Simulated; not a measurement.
# CsGeI3: testing the settings of Wannier runs, part 2 of 2

Which of these Wannier inputs for CsGeI3 end well? Each is run as it stands.

Plane waves, PAW; the settings change from run to run, as each input shows; no spin-orbit coupling unless a run is so named. The steps go on from the part before.

**4. Try 3**

input.yaml

```yaml
crystal:
  lattice:
    - [4.2290364973, 2.4416353602, 3.6559296296]
    - [-4.2290364973, 2.4416353602, 3.6559296296]
    - [0.0, -4.8832707202, 3.6559296297]
  atoms:
    - { symbol: Cs, position: [0.0106449252, 0.0106449252, 0.0106449252] }
    - { symbol: Ge, position: [0.5462823384, 0.5462823384, 0.5462823384] }
    - { symbol: I, position: [0.504931191, 0.9952403543, 0.504931191] }
    - { symbol: I, position: [0.504931191, 0.504931191, 0.9952403543] }
    - { symbol: I, position: [0.9952403543, 0.504931191, 0.504931191] }
kpoints:
  mp_grid: { grid: [4, 4, 4] }
  band_path:
    path:
      - [[0.0, 0.0, 0.0], [0.5, 0.5, 0.5], [0.5359787087796, 0.4640212912204, 0.5]]
      - [[0.5, -0.4640212912204, 0.4640212912204], [0.5, 4.900813571408e-17, -3.567927578109e-17], [0.0, 0.0, 0.0], [0.4820106456102, -0.4820106456102, -3.241494507368e-17]]
      - [[0.5179893543898, 7.892471201483e-17, 0.4820106456102], [0.5, 2.257431480715e-17, 0.5], [0.0, 0.0, 0.0]]
    npoints: 10
hamiltonian:
  xc: pbe
scf:
  occupations: { method: fixed }
  n_extra_bands: 18
output:
  forces: false
  stress: false
  eigenvalues: true
  wannier:
    kmesh: [4, 4, 4]
    projections:
      - { species: Cs, l: s, shell: 6 }
      - { species: I, l: p, shell: 5 }
      - { species: Ge, l: p, shell: 4 }
      - { species: Cs, l: d, shell: 5 }
    minimise: true
    write_hr: true
    conv_tol: 1.0e-08
    max_iter: 1000
    disentanglement: { window: [-5.43, 17.65], frozen_window: [-2.43, 6.45] }
  write_density: true
  write_potential: true
  elf: true
  volumetric_format: npy
```

Launch:

```sh
> dft run input.yaml --threads 2 --pin off --max-ram 29491MiB --backend cpu --events-out ev --progress --plain --runs-dir out
```

Standard output:

```text
Cs: the file doesn't list 5d, so it is added from the neutral free atom; the dataset's partial waves leave at most 1.4e-6 of an orbital's norm unspanned inside its sphere
scf.n_extra_bands = 18 over 37 filled bands (N_el = 74.0): the run solves 55 bands
Engine: dft, x86_64-unknown-linux-gnu
Pseudopotentials: kind: paw
Pseudopotential: Cs, paw, valence charge 9, recommended cutoff 420 eV (normal), Cs.paw
Pseudopotential: Ge, paw, valence charge 14, recommended cutoff 420 eV (normal), Ge.paw
Pseudopotential: I, paw, valence charge 17, recommended cutoff 420 eV (normal), I.paw
Functional definition: PBE
  parameter kappa = 0.804
  parameter beta = 0.06672455060314922
  exchange = pbe_x(kappa = kappa, mu = beta*pi^2/3)
  correlation = pbe_c(beta = beta)
Crystal: 5 atoms, lattice volume = 226.502 Å³
Basis set: ecut = 420 eV, 4441 PW (Γ)
Bands: 55, of which v1, the nominal top of the filled ones, is band 37 counted from 1 (36 counted from 0)
Symmetry: 6 space group operations
Space group: R3m (ITA 160), of the structure as read, at distance tolerance 6.1e-5 Å
k-points: 13 of 64 (time reversal used)
Non-local potential: Cs, projectors of the file, l = 0: 3, l = 1: 2, l = 2: 2, l = 3: 2
Non-local potential: Ge, projectors of the file, l = 0: 2, l = 1: 2, l = 2: 3, l = 3: 1
Non-local potential: I, projectors of the file, l = 0: 2, l = 1: 2, l = 2: 2, l = 3: 2
PAW form: soft (Blöchl's): semilocal exchange-correlation on the pseudo side does not see the compensation charge
PAW one-centre angular grid: Cs, 194 points (default); XC on 64 Gauss nodes
PAW one-centre angular grid: Ge, 590 points (default); XC on 64 Gauss nodes
PAW one-centre angular grid: I, 590 points (default); XC on 64 Gauss nodes
Initial density: superposition of atomic densities (neutral atoms: chi_scale 0, normalization atom), corrected by the library's trained network
Initial wavefunctions: pseudopotential atomic-orbital guess
Functional: x = pbe(κ = 0.804, μ = 0.2195149727645171), c = pbe(β = 0.06672455060314922)
SCF iter   1: F=—  HF=-32508.696391 eV  |F-HF|=—  |Δ(HF+E_count)|=         —  Δρ=8.56e-4  dr2=1.72e-3  ethr=1.77e-3  ⟨swp⟩=5.1  Hψ=2442  notcnv=0  defer=193
preconditioner: auto → Resta (q_TF=auto, 2.264 Å⁻¹)  ε∞=2.4  [insulator: Δε(μ)=1.076 eV  Ē_g=11.746 eV  n_scr=32 (ndim 8)  ℏωp=14.0 eV  f_vac=0.125  ε∞_Penn≈2.4]
SCF iter   2: F=—  HF=-32508.694743 eV  |F-HF|=—  |Δ(HF+E_count)|=   1.65e-3  Δρ=4.80e-4  dr2=6.15e-4  ethr=2.33e-6  ⟨swp⟩=3.1  Hψ=1560  notcnv=0  defer=206
SCF iter   3: F=—  HF=-32508.694868 eV  |F-HF|=—  |Δ(HF+E_count)|=   1.26e-4  Δρ=2.22e-4  dr2=7.64e-5  ethr=8.31e-7  ⟨swp⟩=2.1  Hψ=816  notcnv=0  defer=206
SCF iter   4: F=—  HF=-32508.694948 eV  |F-HF|=—  |Δ(HF+E_count)|=   7.91e-5  Δρ=7.24e-5  dr2=9.71e-6  ethr=1.03e-7  ⟨swp⟩=2.1  Hψ=849  notcnv=0  defer=204
SCF iter   5: F=—  HF=-32508.694965 eV  |F-HF|=—  |Δ(HF+E_count)|=   1.74e-5  Δρ=2.55e-5  dr2=1.60e-6  ethr=1.31e-8  ⟨swp⟩=2.0  Hψ=868  notcnv=0  defer=207
SCF iter   6: F=—  HF=-32508.694965 eV  |F-HF|=—  |Δ(HF+E_count)|=   5.21e-7  Δρ=1.16e-5  dr2=3.80e-7  ethr=2.16e-9  ⟨swp⟩=2.1  Hψ=865  notcnv=0  defer=207
SCF iter   7: F=-32508.694965 eV  HF=-32508.694965 eV  |F-HF|=3.25e-9  |Δ(HF+E_count)|=   1.84e-8  Δρ=1.56e-6  dr2=6.17e-9  ethr=1.35e-10  ⟨swp⟩=16.6  Hψ=4875  notcnv=0
SCF 1 converged in 7 iterations: F = -32508.694965 eV  dr2 = 6.17e-9
NSCF: frozen V_eff on 73 k-points
NSCF: frozen V_eff on 16 k-points
the Wannier pass solved 16 of the 64 points of its mesh, and has the states at the others by symmetry: states obtained by the crystal's operations at points that were solved too leave a residual of 3.57e-13 eV (read by the count's bands and the next), within 1.11e-5 eV
NSCF: frozen V_eff on 16 k-points
the Wannier pass solved 16 of the 64 points of its mesh, and has the states at the others by symmetry: states obtained by the crystal's operations at points that were solved too leave a residual of 5.42e-13 eV (read by the count's bands and the next), within 1.11e-5 eV
NSCF: frozen V_eff on 16 k-points
the Wannier pass solved 16 of the 64 points of its mesh, and has the states at the others by symmetry: states obtained by the crystal's operations at points that were solved too leave a residual of 5.04e-13 eV (read by the count's bands and the next), within 1.11e-5 eV
SCF converged after 7 iterations
Free energy (F): -32508.694965 eV
Harris-Foulkes:  -32508.694965 eV  (|F-HF|=3.25e-9)
Internal energy: -32508.694965 eV  (E = F + TS)
E sigma→0 (E₀):  -32508.694965 eV
Fermi energy:    4.569161 eV
--- Per-component energies (eV) ---
  E_band       = -1464.408034
  E_kinetic    = 816.586422
  E_local      = -10352.016787  (includes V_loc(G=0)·N_el)
  E_nonlocal   = 171.153853
  E_hartree    = 5023.838313
  E_xc         = -633.114125
  E_vxc        = -575.136799  (∫ρ·V_xc dr)
  E_paw        = -21529.555489  (= ΣΔE_a)
  E_vpaw       = -1572.674279  (= ΣTr[D̂ρ^β])
  E_aug_tail   = 0.000251  (compensation charges beyond the density's cutoff)
  E_ewald      = -6005.587402
  E_smearing   = -0.000000  (= −TS)
  E_closure    = -0.000000  (closes the sum)
  Σ components = -32508.694965   (vs F -32508.694965, Δ=0.00e0)
--- Band table (eV; the first three rows and the last of 13) ---
  k-point 0: bands = ["-40.0194", "-40.0190", "-40.0190", "-39.9760", "-39.9758", "-39.9758", "-39.9752", "-39.9752", "-39.9750", "-39.8569", "-39.8569", "-39.8569", "-39.8563", "-39.8563", "-39.8559", "-20.1252", "-20.1252", "-20.1098", "-20.1098", "-20.1026", "-16.9398", "-8.2640", "-7.3876", "-7.3876", "-3.7480", "-3.7480", "-3.7477", "-2.4332", "0.5726", "0.5726", "1.0128", "2.8232", "2.8232", "3.0404", "3.1355", "3.1427", "3.1427", "7.5555", "7.9554", "8.3353", "8.3353", "8.5559", "8.5559", "9.7388", "9.7388", "9.7654", "11.6059", "11.6059", "11.7700", "13.4876", "13.4876", "13.7208", "13.9976", "13.9976", "14.0098"]
  k-point 1: bands = ["-40.0194", "-40.0190", "-40.0190", "-39.9759", "-39.9757", "-39.9757", "-39.9753", "-39.9752", "-39.9750", "-39.8569", "-39.8569", "-39.8569", "-39.8563", "-39.8562", "-39.8560", "-20.1252", "-20.1252", "-20.1098", "-20.1098", "-20.1026", "-16.9395", "-8.1887", "-7.4773", "-7.3858", "-3.7442", "-3.7431", "-3.7344", "-2.6483", "0.6112", "0.6300", "1.6240", "2.7126", "2.7511", "2.9058", "2.9110", "3.0800", "3.1710", "7.7206", "8.2097", "8.3723", "8.7415", "8.8137", "9.0497", "9.3705", "9.8078", "9.8665", "11.0567", "11.7846", "11.9741", "12.2583", "12.9294", "12.9969", "13.1840", "13.6527", "14.1235"]
  k-point 2: bands = ["-40.0193", "-40.0191", "-40.0190", "-39.9759", "-39.9756", "-39.9755", "-39.9754", "-39.9753", "-39.9751", "-39.8569", "-39.8569", "-39.8569", "-39.8563", "-39.8562", "-39.8560", "-20.1252", "-20.1252", "-20.1098", "-20.1097", "-20.1026", "-16.9392", "-8.0874", "-7.5929", "-7.3841", "-3.7395", "-3.7381", "-3.7261", "-2.8190", "0.6819", "0.6940", "2.0554", "2.5915", "2.6261", "2.7733", "2.8346", "3.0365", "3.5110", "6.4896", "8.5069", "9.1609", "9.2845", "9.2956", "9.5248", "9.6043", "10.3853", "10.6864", "10.7194", "11.0063", "11.1972", "11.2594", "12.1574", "12.8800", "13.0899", "13.3637", "13.5354"]
  k-point 12: bands = ["-40.0193", "-40.0190", "-40.0190", "-39.9757", "-39.9756", "-39.9756", "-39.9754", "-39.9754", "-39.9751", "-39.8570", "-39.8569", "-39.8569", "-39.8562", "-39.8562", "-39.8561", "-20.1251", "-20.1251", "-20.1098", "-20.1098", "-20.1027", "-16.9382", "-7.8312", "-7.5607", "-7.5607", "-3.8106", "-3.7749", "-3.7733", "-3.7733", "1.6728", "1.8149", "1.8149", "2.4363", "2.4363", "3.5539", "3.5617", "3.5617", "4.5692", "5.6508", "6.0547", "6.0547", "8.3400", "9.2944", "9.3602", "9.3602", "10.5190", "10.5190", "11.8493", "11.8493", "12.3219", "12.3781", "12.6411", "12.6411", "13.9540", "13.9655", "14.0812"]
Wannier search: line search 1 of at most 1000: gauge-dependent spread (as the search counts it) 11.4291371 Å², largest recent change 2.1e1 Å² and fall left 3.9e-1 Å² against conv_tol 1.0e-8 Å², 0 stops escaped
WARN: <dir> 86 periodic images of 86 elements of H(R) lie 4.88e-4 to 1.95e-3 Å beyond their element's nearest image, near the 9.77e-4 Å window within which an element is shared among its images; whether they share it moves the interpolated H(k) by 1.2e-3 eV (Frobenius norm, root mean square over the Brillouin zone); at the model's own mesh points H(k) does not change
```

Wall time 82 s (2 threads of AMD EPYC 7R13 (Zen 3), shared host); peak memory 1.1 GiB.

The windows are typed on the program's own energy scale, on which the last band filled by count tops at 4.57 eV.

The head of wannier.spreads.toml:

```toml
omega_i_ang2 = 45.22434479964711
omega_d_ang2 = 0.006722380589057763
omega_od_ang2 = 3.8265593715721335
omega_total_ang2 = 49.057626551808305
least_projectability = 0.23999487712734657
# wannier90.x and postw90.x on this run's .mmn sum over other b-vectors or weights: another spread, other centres, another Hall conductivity
b_vectors_match_mmn = false
n_iter = 57
converged = true
rejected_fitted_steps = 2
dis_converged = true
dis_n_iter = 1999
dis_n_moved = 0
dis_level_miss = 0.006827713275218339
```

The functions (centres in Å, on-site energies from the top of the filled bands):

```
 n       x       y       z  spread (Å²)  on-site (eV)  nearest atoms  distance (Å)
 1   0.012   0.007  -0.700        3.627         5.670            Cs1          0.82
 2  -2.108   1.216   7.227        2.100        -1.497             I3          0.11
 3  -2.061   1.190   7.347        2.366        -0.691             I3          0.02
 4  -2.052   1.185   7.366        2.073        -1.319             I3          0.04
 5  -0.001  -2.434   7.227        2.100        -1.497             I4          0.11
 6   0.001  -2.369   7.366        2.073        -1.319             I4          0.04
 7   0.000  -2.379   7.347        2.366        -0.691             I4          0.02
 8   2.108   1.217   7.227        2.099        -1.499             I5          0.11
 9   2.061   1.190   7.347        2.366        -0.691             I5          0.02
10   2.052   1.185   7.366        2.072        -1.321             I5          0.04
11  -0.098  -0.057   5.926        2.420         1.254            Ge2          0.13
12   0.098  -0.057   5.926        2.421         1.255            Ge2          0.13
13   0.000   0.114   5.926        2.421         1.255            Ge2          0.13
14   1.287  -0.203  -0.555        3.679         5.404            Cs1          1.47
15  -0.848   0.789  -0.570        3.784         5.436            Cs1          1.35
16   0.256  -1.129  -0.570        3.784         5.436            Cs1          1.35
17   0.470   1.215  -0.555        3.680         5.404            Cs1          1.47
18  -1.174  -0.676  -0.540        3.626         5.399            Cs1          1.51
```

Along the path each interpolated band stays within 0.01, 0.00, 0.01, 0.00, 0.00, 0.00, 0.00, 0.00, 0.00, 0.24, 0.52, 0.37 and so on, 0.76 at most for the rest, eV of the nearest computed level, from the lowest band up; bands outside the frozen window needn't match, and between the mesh's points a coarse mesh lets the others stray too.

The least projectability is 0.24: some state is hardly reached by the trial orbitals.

**5. How the runs ended**

This closing draws on all 2 parts.

```tsv
try	settings	ended	result	time
1	PBE, 16 functions, 3×3×3	converged	spread 32.92 Å²	25 s
2	PBE, 13 functions, 3×3×3, window -5.43 to 17.65 eV, frozen -2.43 to 6.45 eV	converged	spread 26.59 Å²	40 s
3	PBE, 18 functions, 4×4×4, window -5.43 to 17.65 eV, frozen -2.43 to 6.45 eV	converged	spread 49.06 Å²	82 s
```

In words: 3 converged. Over the sound inputs the mean spread of a function spans 2.05 to 2.73 Å². These numbers test the settings; they aren't properties of the solid.
